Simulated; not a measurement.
# BN: moving one atom along a line

The task, for BN: map the energy as atom 1 (B) is pushed off its site.

Method: DFT r2SCAN, scalar-relativistic, plane waves, PAW.

2 further runs of the same task are left out: 2 that didn't finish.

**Experimental background.**

Q: What are the lattice constants?
A: High-resolution electron microscopy of a relaxed epitaxial film on c-plane sapphire gives approximately a = 2.58 Å and c = 4.29 Å [2]. The c value is unusually long, as bulk samples usually give about 4.2 Å. Zero-point motion lengthens both constants by roughly 0.01 Å over a static calculation, but it is present in film and bulk alike and so doesn't explain the excess.

Q: How stiff is it?
A: A Young's modulus of about 860 GPa is quoted from earlier work on a millimetre-size bulk crystal of 98% purity [2]. Nanoindentation of the sapphire-supported film along [0001], to a depth of only 15 nm, gives 339 GPa [2]. The film value lies even below the modulus of sapphire, roughly 400 GPa, so the substrate alone can't explain it; defects in the film may contribute. The bulk value is the better one for comparison with a perfect crystal.

Q: When does hexagonal BN transform?
A: On compression at room temperature, a Raman frequency drops abruptly near 13 GPa, with small hysteresis [1]. The authors believe that the new phase is wurtzite, citing earlier x-ray work and calculations [1]. This onset need not match a computed enthalpy crossing.

Q: How does the Raman mode then shift?
A: It rises by about 3.8 cm⁻¹/GPa above the transition [1].

Sources

[1] "Comparative High Pressure Raman Study of Boron Nitride Nanotubes and Hexagonal Boron Nitride" (2006, arXiv:cond-mat/0603223)
[2] "Chemically stabilized epitaxial wurtzite-BN thin film" (2018, arXiv:1801.09329)

The runs below aren't set against these values.

### Step 1. Starting point

It takes space group P6_3mc (No. 186, hexagonal). The conventional cell has a = 2.544 Å, b = 2.544 Å, c = 4.208 Å, α = 90.00°, β = 90.00°, γ = 120.00°. Around B (site symmetry 3m) lie 4 N at 1.56 to 1.58 Å. N (site symmetry 3m) has 4 B at 1.56 to 1.58 Å as nearest neighbours.

Coordinates:

```cif
data_structure
_symmetry_space_group_name_H-M 'P6_3mc'
_symmetry_Int_Tables_number 186
_cell_length_a 2.5440
_cell_length_b 2.5440
_cell_length_c 4.2077
_cell_angle_alpha 90.000
_cell_angle_beta 90.000
_cell_angle_gamma 120.000
_cell_volume 23.58
loop_
_atom_site_label
_atom_site_type_symbol
_atom_site_symmetry_multiplicity
_atom_site_Wyckoff_symbol
_atom_site_fract_x
_atom_site_fract_y
_atom_site_fract_z
_atom_site_occupancy
B1 B 2 b 0.66667 0.33333 0.99980 1
N1 N 2 b 0.66667 0.33333 0.62520 1
```

It goes back to an entry of the Materials Project, which need not be the stable form.

This cell was relaxed beforehand with the same method: volume 5.90 Å³/atom, gap on the mesh 5.75 eV.

### Step 2. Zero of energy

The reference gives a free energy of -1087.9362 eV, pressure 0.00 GPa, largest force 0.000 eV/Å and gap on the mesh 5.75 eV. It was computed beforehand with the settings of the runs below.

### Step 3. Next: moving one atom along a line

Atom 1 (B) is moved by x along the Cartesian unit vector (0.000, 0.000, 1.000); the cell and all other atoms stay fixed. Forces below are components along that vector, summed over the moved atoms. In a periodic cell its images move with it.

### Step 4. Point x = -0.600 Å

Input file input.yaml:

```yaml
crystal:
  lattice:
    - [2.5439665232, 0.0, 0.0]
    - [-1.2719832616, 2.2031396355, 0.0]
    - [0.0, 0.0, 4.2077449317]
  atoms:
    - { symbol: B, position: [0.6666666667, 0.3333333333, 0.8572053962] }
    - { symbol: B, position: [0.3333333333, 0.6666666667, 0.4997995909] }
    - { symbol: "N", position: [0.6666666667, 0.3333333333, 0.6252004091] }
    - { symbol: "N", position: [0.3333333333, 0.6666666667, 0.1252004091] }
basis:
  ecutwfc: 500
kpoints:
  mp_grid: { grid: [12, 12, 6] }
hamiltonian:
  xc: r2scan
scf:
  occupations: { method: gaussian, width: 0.05 }
output:
  forces: true
  stress: true
  eigenvalues: true
```

Command:

```
$ dft run input.yaml --threads 1 --pin off --max-ram 2560MiB --backend cpu --events-out ev --progress --plain --runs-dir out
```

The log of the run (excerpt; [...] marks lines left out):

```text
Warning: RAYON_NUM_THREADS=1 ignored (pool sized by the plan → 1); use --threads N
[...]
Pseudopotentials: kind: paw
Pseudopotential: B, paw, valence charge 3, recommended cutoff 500 eV (meta_gga), B.paw
Pseudopotential: N, paw, valence charge 5, recommended cutoff 500 eV (meta_gga), N.paw
Functional definition: r2SCAN
[...]
Crystal: 4 atoms, lattice volume = 23.583 Å³
Basis set: ecut = 500 eV, 591 PW (Γ), exchange–correlation on 80×80×128 points (64 copies of the dense FFT grid, shifted against one another)
Bands: 12, of which v1, the nominal top of the filled ones, is band 8 counted from 1 (7 counted from 0)
Symmetry: 6 space group operations
Space group: P3m1 (ITA 156), of the structure as read, at distance tolerance 2.9e-5 Å
k-points: 100 of 864 (time reversal used)
[...]
SCF iter   1: F=—  HF=-1073.690186 eV  |F-HF|=—  |Δ(HF+E_count)|=         —  Δρ=4.28e-2  dr2=6.64e-1  dr2_τ=1.36e0  ethr=1.77e-3  ⟨swp⟩=6.2  Hψ=7672  notcnv=0
[...]
SCF iter   8: F=-1073.679685 eV  HF=-1073.679685 eV  |F-HF|=1.12e-8  |Δ(HF+E_count)|=   6.98e-8  Δρ=2.32e-5  dr2=6.13e-8  dr2_τ=4.65e-9  ethr=6.25e-10  ⟨swp⟩=6.5  Hψ=6114  notcnv=0
[...]
SCF converged after 8 iterations
Free energy (F): -1073.679685 eV
[...]
E sigma→0 (E₀):  -1073.679554 eV
Entropy (-TS):   -0.000262 eV (-0.065 meV/atom)
Fermi energy:    14.353640 eV
[...]
--- Forces (eV/Å), atoms counted from 1 ---
  atom   1  B      0.00000000     0.00000000    74.42888232
  atom   2  B     -0.00000000    -0.00000000    -9.06097273
  atom   3  N     -0.00000000    -0.00000000   -60.47651466
  atom   4  N     -0.00000000    -0.00000000    -4.89097848
[...]
--- Stress (GPa, compression-positive) ---
       35.214105       0.000000       0.000000
       -0.000000      35.214105       0.000000
        0.000000       0.000000     332.937518
  P = ⅓ Tr σ = 134.4552 GPa (1344.552 kbar)
--- Band table (eV; the first three rows and the last of 100) ---
  k-point 0: bands = ["-13.3851", "-4.7047", "-0.9719", "4.7275", "4.7275", "7.3359", "14.5355", "14.5355", "18.2107", "18.4188", "18.4188", "21.1519"]
[...]
```

Run time: 7.2 s. Hardware: 1 thread of Arm Neoverse V2, shared host; peak memory 0.36 GiB.

### Step 5. Variant: n_extra_bands 16, scf.algorithm density_mixing

Edit input.yaml of step 4 so:

```diff
@@ -18,5 +18,7 @@
   occupations: { method: gaussian, width: 0.05 }
+  n_extra_bands: 16
+  algorithm: density_mixing
 output:
   forces: true
+  eigenvalues: true
   stress: true
-  eigenvalues: true
```

Command:

```
$ dft run input.yaml --threads 1 --pin off --max-ram 2560MiB --backend cpu --events-out ev --progress --plain --runs-dir out
```

The log of the run (excerpt; [...] marks lines left out):

```text
Warning: RAYON_NUM_THREADS=1 ignored (pool sized by the plan → 1); use --threads N
scf.n_extra_bands = 16 over 8 filled bands (N_el = 16.0): the run solves 24 bands
[...]
[... 4 set-up lines as earlier in the session ...]
[...]
Crystal: 4 atoms, lattice volume = 23.583 Å³
Basis set: ecut = 500 eV, 591 PW (Γ), exchange–correlation on 80×80×128 points (64 copies of the dense FFT grid, shifted against one another)
Bands: 24, of which v1, the nominal top of the filled ones, is band 8 counted from 1 (7 counted from 0)
[... 2 set-up lines as earlier in the session ...]
k-points: 100 of 864 (time reversal used)
[...]
SCF iter   1: F=—  HF=-1073.689999 eV  |F-HF|=—  |Δ(HF+E_count)|=         —  Δρ=4.28e-2  dr2=6.63e-1  dr2_τ=1.36e0  ethr=1.77e-3  ⟨swp⟩=6.2  Hψ=11792  notcnv=0  defer=487
[...]
SCF iter   8: F=-1073.679685 eV  HF=-1073.679685 eV  |F-HF|=4.09e-9  |Δ(HF+E_count)|=   6.36e-8  Δρ=2.39e-5  dr2=7.02e-8  dr2_τ=5.38e-9  ethr=6.25e-10  ⟨swp⟩=10.2  Hψ=14156  notcnv=0
[...]
SCF converged after 8 iterations
Free energy (F): -1073.679685 eV
[...]
E sigma→0 (E₀):  -1073.679554 eV
Entropy (-TS):   -0.000262 eV (-0.065 meV/atom)
Fermi energy:    14.353652 eV
[...]
--- Forces (eV/Å), atoms counted from 1 ---
  atom   1  B      0.00000000     0.00000000    74.42881513
  atom   2  B     -0.00000000    -0.00000000    -9.06094975
  atom   3  N     -0.00000000    -0.00000000   -60.47641294
  atom   4  N     -0.00000000    -0.00000000    -4.89103150
[...]
--- Stress (GPa, compression-positive) ---
       35.214093      -0.000000       0.000000
       -0.000000      35.214093       0.000000
        0.000000       0.000000     332.937296
  P = ⅓ Tr σ = 134.4552 GPa (1344.552 kbar)
--- Band table (eV; the first three rows and the last of 100) ---
[... band rows left out ...]
[...]
```

Wall time 11 s (1 thread of Arm Neoverse V2, shared host); peak memory 0.39 GiB.

| run | ending | energy change | pressure (GPa) | gap (eV) | force (eV/Å) | cycles | time |
| --- | --- | --- | --- | --- | --- | --- | --- |
| step 4 | converged | 0 | 134.5 | 0.00 | 74.43 | 8 | 7.2 s |
| variant | converged | 0.0 meV/atom | 134.5 | 0.00 | 74.43 | 8 | 11 s |

Energy and cycle count are those of the reference, so the change (band count and solver) left the result and the number of cycles as they were. Cost: 11 s against 7.2 s.

### Step 6. x = 0.480 Å

Edit input.yaml of step 4 so:

```diff
@@ -6,3 +6,3 @@
   atoms:
-    - { symbol: B, position: [0.6666666667, 0.3333333333, 0.8572053962] }
+    - { symbol: B, position: [0.6666666667, 0.3333333333, 1.1138749467] }
     - { symbol: B, position: [0.3333333333, 0.6666666667, 0.4997995909] }
```

Command:

```
$ dft run input.yaml --threads 1 --pin off --max-ram 2560MiB --backend cpu --events-out ev --progress --plain --runs-dir out
```

The log of the run (excerpt; [...] marks lines left out):

```text
[...]
SCF converged after 7 iterations
Free energy (F): -1085.724860 eV
[...]
E sigma→0 (E₀):  -1085.724860 eV
Fermi energy:    14.009317 eV
[...]
--- Forces (eV/Å), atoms counted from 1 ---
  atom   1  B     -0.00000000     0.00000000    -5.26323677
  atom   2  B      0.00000000    -0.00000000     5.06031584
  atom   3  N     -0.00000000    -0.00000000    -2.41599612
  atom   4  N      0.00000000     0.00000000     2.61903983
[...]
--- Stress (GPa, compression-positive) ---
       13.222516       0.000000      -0.000000
       -0.000000      13.222516      -0.000000
        0.000000      -0.000000      32.341656
  P = ⅓ Tr σ = 19.5956 GPa (195.956 kbar)
--- Band table (eV; the first three rows and the last of 100) ---
  k-point 0: bands = ["-11.2762", "-5.7064", "0.1580", "6.9973", "6.9973", "11.4584", "11.4584", "12.2863", "20.0529", "20.0529", "20.3765", "21.6502"]
[...]
```

Run time: 6.6 s. Hardware: 1 thread of Arm Neoverse V2, shared host; peak memory 0.36 GiB.

### Step 7. At x = -0.360 Å

Edit input.yaml of step 6 so:

```diff
@@ -6,3 +6,3 @@
   atoms:
-    - { symbol: B, position: [0.6666666667, 0.3333333333, 1.1138749467] }
+    - { symbol: B, position: [0.6666666667, 0.3333333333, 0.9142430741] }
     - { symbol: B, position: [0.3333333333, 0.6666666667, 0.4997995909] }
@@ -22 +22,5 @@
   eigenvalues: true
+  write_density: true
+  write_potential: true
+  elf: true
+  volumetric_format: npy
```

Command:

```
$ dft run input.yaml --threads 1 --pin off --max-ram 2560MiB --backend cpu --events-out ev --progress --plain --runs-dir out
```

The log of the run:

```text
Warning: RAYON_NUM_THREADS=1 ignored (pool sized by the plan → 1); use --threads N
Engine: dft, aarch64-unknown-linux-gnu
[... 4 set-up lines as earlier in the session ...]
  parameter k0 = 0.174
  parameter k1 = 0.065
  parameter a1 = 4.9479
  exchange = r2scan_x(k0 = k0, k1 = k1, a1 = a1)
  correlation = r2scan_c
Crystal: 4 atoms, lattice volume = 23.583 Å³
Basis set: ecut = 500 eV, 591 PW (Γ), exchange–correlation on 80×80×128 points (64 copies of the dense FFT grid, shifted against one another)
Bands: 12, of which v1, the nominal top of the filled ones, is band 8 counted from 1 (7 counted from 0)
[... 2 set-up lines as earlier in the session ...]
k-points: 100 of 864 (time reversal used)
Non-local potential: B, projectors of the file, l = 0: 2, l = 1: 2, l = 2: 1
Non-local potential: N, projectors of the file, l = 0: 2, l = 1: 2, l = 2: 1
PAW form: soft (Blöchl's): semilocal exchange-correlation on the pseudo side does not see the compensation charge
PAW frozen core: B, regenerated for the run's functional (the file was generated under x = pbe(κ = 0.804, μ = 0.2195149727645171), c = pbe(β = 0.06672455060314922))
PAW frozen core: N, regenerated for the run's functional (the file was generated under x = pbe(κ = 0.804, μ = 0.2195149727645171), c = pbe(β = 0.06672455060314922))
PAW one-centre angular grid: B, 302 points (default); XC on 160 Gauss nodes
PAW one-centre angular grid: N, 302 points (default); XC on 160 Gauss nodes
Initial density: superposition of atomic densities (neutral atoms: chi_scale 0, normalization atom), corrected by the library's trained network
Initial wavefunctions: pseudopotential atomic-orbital guess
Functional: x = r2scan, c = r2scan; τ floored in thin density (d = 2e-4 eV/Å³)
SCF iter   1: F=—  HF=-1084.282058 eV  |F-HF|=—  |Δ(HF+E_count)|=         —  Δρ=1.66e-2  dr2=8.80e-2  dr2_τ=7.93e-1  ethr=1.77e-3  ⟨swp⟩=6.5  Hψ=7589  notcnv=0
preconditioner: auto → none  [insulator: Δε(μ)=1.746 eV  Ē_g=18.071 eV  σ=0.050 eV  W_gap=1.00  n_scr=2 (ndim 8)  ℏωp=30.6 eV  f_vac=0.000  D(μ)=0.00/eV (n_scr^D=0)  ε∞_Penn≈3.9]
SCF iter   2: F=—  HF=-1084.435067 eV  |F-HF|=—  |Δ(HF+E_count)|=   1.53e-1  Δρ=1.14e-2  dr2=1.88e-2  dr2_τ=4.47e-3  ethr=5.50e-4  ⟨swp⟩=2.3  Hψ=3186  notcnv=0
SCF iter   3: F=—  HF=-1084.432768 eV  |F-HF|=—  |Δ(HF+E_count)|=   2.30e-3  Δρ=4.73e-3  dr2=2.51e-3  dr2_τ=2.46e-4  ethr=1.17e-4  ⟨swp⟩=2.4  Hψ=2081  notcnv=0
SCF iter   4: F=—  HF=-1084.433540 eV  |F-HF|=—  |Δ(HF+E_count)|=   7.72e-4  Δρ=1.50e-3  dr2=5.83e-4  dr2_τ=5.07e-5  ethr=1.57e-5  ⟨swp⟩=2.2  Hψ=1744  notcnv=0
SCF iter   5: F=—  HF=-1084.433496 eV  |F-HF|=—  |Δ(HF+E_count)|=   4.35e-5  Δρ=3.56e-4  dr2=1.56e-5  dr2_τ=2.57e-6  ethr=3.65e-6  ⟨swp⟩=2.3  Hψ=1721  notcnv=0
SCF iter   6: F=—  HF=-1084.433504 eV  |F-HF|=—  |Δ(HF+E_count)|=   7.46e-6  Δρ=1.14e-4  dr2=1.17e-6  dr2_τ=1.20e-7  ethr=9.73e-8  ⟨swp⟩=2.4  Hψ=1929  notcnv=0
SCF iter   7: F=—  HF=-1084.433505 eV  |F-HF|=—  |Δ(HF+E_count)|=   1.25e-6  Δρ=3.85e-5  dr2=2.53e-7  dr2_τ=3.88e-8  ethr=7.30e-9  ⟨swp⟩=2.0  Hψ=1983  notcnv=0
SCF iter   8: F=-1084.433505 eV  HF=-1084.433505 eV  |F-HF|=6.63e-9  |Δ(HF+E_count)|=   5.77e-8  Δρ=1.01e-5  dr2=1.57e-8  dr2_τ=6.34e-10  ethr=6.25e-10  ⟨swp⟩=8.7  Hψ=7664  notcnv=0
SCF 1 converged in 8 iterations: F = -1084.433505 eV  dr2 = 1.57e-8
SCF converged after 8 iterations
Free energy (F): -1084.433505 eV
Harris-Foulkes:  -1084.433505 eV  (|F-HF|=6.63e-9)
Internal energy: -1084.433505 eV  (E = F + TS)
E sigma→0 (E₀):  -1084.433505 eV
Fermi energy:    14.098748 eV
--- Per-component energies (eV) ---
  E_band       = 41.034583
  E_kinetic    = 376.177096
  E_local      = -371.068483  (includes V_loc(G=0)·N_el)
  E_nonlocal   = 114.671845
  E_hartree    = 105.281868
  E_xc         = -184.911298
  E_vxc        = -256.108580  (∫ρ·V_xc dr)
  E_paw        = -419.876719  (= ΣΔE_a)
  E_vpaw       = -47.349530  (= ΣTr[D̂ρ^β])
  E_aug_tail   = 0.000041  (compensation charges beyond the density's cutoff)
  E_vtau       = 14.147035  (kinetic-family band-sum trace: ∫τ·v_τ [+ j·A + Jᵃ·Aᵃ] dr)
  E_ewald      = -704.611841
  E_core_change = -0.096013  (= ΣΔE_core)
  E_smearing   = -0.000000  (= −TS)
  E_closure    = 0.000000  (closes the sum)
  Σ components = -1084.433505   (vs F -1084.433505, Δ=0.00e0)
--- Forces (eV/Å), atoms counted from 1 ---
  atom   1  B      0.00000000     0.00000000    24.14869741
  atom   2  B     -0.00000000    -0.00000000    -4.82000302
  atom   3  N     -0.00000000    -0.00000000   -14.29637497
  atom   4  N     -0.00000000    -0.00000000    -5.03221831
  max |Σ_I F_I| component: 1.01e-4 eV/Å
--- Stress (GPa, compression-positive) ---
       13.033016       0.000000       0.000000
        0.000000      13.033016       0.000000
        0.000000       0.000000      73.689292
  P = ⅓ Tr σ = 33.2518 GPa (332.518 kbar)
--- Band table (eV; the first three rows and the last of 100) ---
  k-point 0: bands = ["-11.5899", "-5.3722", "-0.8025", "7.4110", "7.4110", "8.7511", "13.3529", "13.3529", "19.3643", "19.3643", "19.9780", "21.8725"]
  k-point 1: bands = ["-11.5183", "-5.8336", "-0.0318", "7.4505", "7.4505", "8.2052", "13.2106", "13.2106", "19.5817", "19.5817", "19.6352", "22.4118"]
  k-point 2: bands = ["-11.3599", "-6.5716", "1.5729", "6.8606", "7.5330", "7.5330", "12.9361", "12.9361", "19.2281", "20.0761", "20.0761", "23.1141"]
  k-point 99: bands = ["-7.6005", "-2.6372", "0.1486", "1.1342", "2.5453", "5.9269", "7.0420", "8.5006", "19.2468", "19.8494", "22.1189", "22.5740"]
```

It took 9.7 s on 1 thread of Arm Neoverse V2, shared host; peak memory 0.37 GiB.

Density in a lattice plane of the grid's cell (edges 2.54 and 4.21 Å, at 0.333 of the third edge), which holds B and N.

Values in e/Å³, 12 rows by 8 columns:
```
0.43 0.33 0.35 0.49 0.58 0.36 0.45 0.58
0.34 0.19 0.22 0.45 0.96 1.41 1.29 0.77
0.44 0.21 0.25 0.64 1.78 3.18 2.76 1.30
0.69 0.34 0.40 0.99 2.64 4.10 3.73 2.00
0.85 0.48 0.55 1.15 2.64 3.57 3.42 2.09
0.62 0.43 0.47 0.76 1.35 1.95 1.77 1.11
0.33 0.32 0.32 0.36 0.43 0.50 0.48 0.39
0.25 0.32 0.31 0.23 0.17 0.14 0.15 0.18
0.35 0.49 0.47 0.31 0.18 0.12 0.13 0.20
0.57 0.80 0.77 0.52 0.32 0.23 0.24 0.35
0.73 0.90 0.88 0.69 0.54 0.46 0.47 0.56
0.63 0.62 0.63 0.66 0.69 0.61 0.64 0.68
```
Columns run along the first of these edges and rows up along the second, over one cell in 8 and 12 even steps from the bottom left corner. Atoms in the plane (fractional): B at (0.67, 0.91), N at (0.67, 0.63).

ELF in the same plane.

Values, 12 rows by 8 columns:
```
0.44 0.37 0.38 0.43 0.17 0.00 0.02 0.26
0.25 0.10 0.13 0.35 0.53 0.60 0.58 0.49
0.41 0.10 0.16 0.56 0.82 0.88 0.87 0.76
0.62 0.25 0.34 0.71 0.64 0.30 0.41 0.72
0.76 0.38 0.49 0.81 0.69 0.24 0.39 0.79
0.67 0.32 0.40 0.75 0.81 0.75 0.77 0.80
0.28 0.23 0.24 0.32 0.42 0.49 0.47 0.39
0.23 0.41 0.38 0.18 0.08 0.06 0.06 0.09
0.44 0.61 0.57 0.34 0.12 0.04 0.04 0.16
0.62 0.70 0.67 0.53 0.30 0.14 0.16 0.36
0.73 0.74 0.73 0.68 0.51 0.30 0.34 0.57
0.71 0.67 0.68 0.71 0.49 0.14 0.22 0.61
```
Columns run along the first of these edges and rows up along the second, over one cell in 8 and 12 even steps from the bottom left corner. Atoms in the plane (fractional): B at (0.67, 0.91), N at (0.67, 0.63).

Both are smooth fields of the valence electrons: close to the nuclei they are not physical.


### Step 8. At x = 0.240 Å

Edit input.yaml of step 7 so:

```diff
@@ -6,3 +6,3 @@
   atoms:
-    - { symbol: B, position: [0.6666666667, 0.3333333333, 0.9142430741] }
+    - { symbol: B, position: [0.6666666667, 0.3333333333, 1.0568372688] }
     - { symbol: B, position: [0.3333333333, 0.6666666667, 0.4997995909] }
```

Command:

```
$ dft run input.yaml --threads 1 --pin off --max-ram 2560MiB --backend cpu --events-out ev --progress --plain --runs-dir out
```

The log of the run (excerpt; [...] marks lines left out):

```text
Warning: RAYON_NUM_THREADS=1 ignored (pool sized by the plan → 1); use --threads N
[...]
[... 4 set-up lines as earlier in the session ...]
[...]
Crystal: 4 atoms, lattice volume = 23.583 Å³
Basis set: ecut = 500 eV, 591 PW (Γ), exchange–correlation on 80×80×128 points (64 copies of the dense FFT grid, shifted against one another)
Bands: 12, of which v1, the nominal top of the filled ones, is band 8 counted from 1 (7 counted from 0)
[... 2 set-up lines as earlier in the session ...]
k-points: 100 of 864 (time reversal used)
[...]
SCF iter   1: F=—  HF=-1086.959103 eV  |F-HF|=—  |Δ(HF+E_count)|=         —  Δρ=1.24e-2  dr2=2.58e-2  dr2_τ=6.75e-1  ethr=1.77e-3  ⟨swp⟩=6.4  Hψ=7489  notcnv=0
[...]
SCF iter   7: F=-1087.146935 eV  HF=-1087.146935 eV  |F-HF|=2.79e-9  |Δ(HF+E_count)|=   7.86e-9  Δρ=9.29e-6  dr2=5.75e-9  dr2_τ=5.73e-10  ethr=6.25e-10  ⟨swp⟩=8.7  Hψ=7493  notcnv=0
[...]
SCF converged after 7 iterations
Free energy (F): -1087.146935 eV
[...]
E sigma→0 (E₀):  -1087.146935 eV
Fermi energy:    14.470511 eV
[...]
--- Forces (eV/Å), atoms counted from 1 ---
  atom   1  B     -0.00000000     0.00000000    -5.59681989
  atom   2  B      0.00000000    -0.00000000     2.87695446
  atom   3  N      0.00000000    -0.00000000    -0.00112785
  atom   4  N      0.00000000     0.00000000     2.72098686
[...]
--- Stress (GPa, compression-positive) ---
        5.080514      -0.000000      -0.000000
        0.000000       5.080514      -0.000000
       -0.000000      -0.000000      13.610714
  P = ⅓ Tr σ = 7.9239 GPa (79.239 kbar)
--- Band table (eV; the first three rows and the last of 100) ---
  k-point 0: bands = ["-10.6746", "-5.8552", "0.0920", "7.9563", "7.9563", "11.2446", "11.2446", "11.9339", "20.1391", "20.3369", "20.3369", "20.9345"]
[...]
```

Run time: 9.2 s. Hardware: 1 thread of Arm Neoverse V2, shared host; peak memory 0.37 GiB.

Density in a lattice plane of the grid's cell (edges 2.54 and 4.21 Å, at 0.333 of the third edge), which holds B and N.

Ten even steps from ' ' (0.13 e/Å³) to '@' (3.58 e/Å³):
```
              ............  
              ..........    
              ..........    
            ....::----::..  
            ..--==++++==::..
..        ..--++##%%%%##==::
..      ..::==##@@@@@@%%**--
::..  ....::==##@@@@@@@@**--
::........::==**##%%%%##++--
....    ....::--==++++==--::
          ......::::::......
                            
                            
                            
  ........                  
................        ....
::::::::::::................
::::::::::::::....    ..::::
::::::::::::::....    ....::
..................    ......
```
Columns run along the first of these edges and rows up along the second, over one cell in 14 and 20 even steps from the bottom left corner. Atoms in the plane (fractional): B at (0.67, 0.06), N at (0.67, 0.63).

ELF in the same plane.

Ten even steps from '0' (0.01) to '9' (0.89):
```
44444433322334
11111235677642
10000247899863
20001368999985
42013578999987
63124788656788
74236887412588
85347897412589
86447898645799
75336888877888
53224567777776
22222333444433
12332111111111
23443211000011
45555432211223
66666664211356
87777875201368
88778875100268
88778864100158
77667653100136
```
Columns run along the first of these edges and rows up along the second, over one cell in 14 and 20 even steps from the bottom left corner. Atoms in the plane (fractional): B at (0.67, 0.06), N at (0.67, 0.63).

Both are smooth fields of the valence electrons: close to the nuclei they are not physical.

Outside the cores ELF peaks at 0.93 on the B–N line, 0.6 Å from B; 0.90 on the N–B line, 0.8 Å from N.

[end of part 1 of 2]
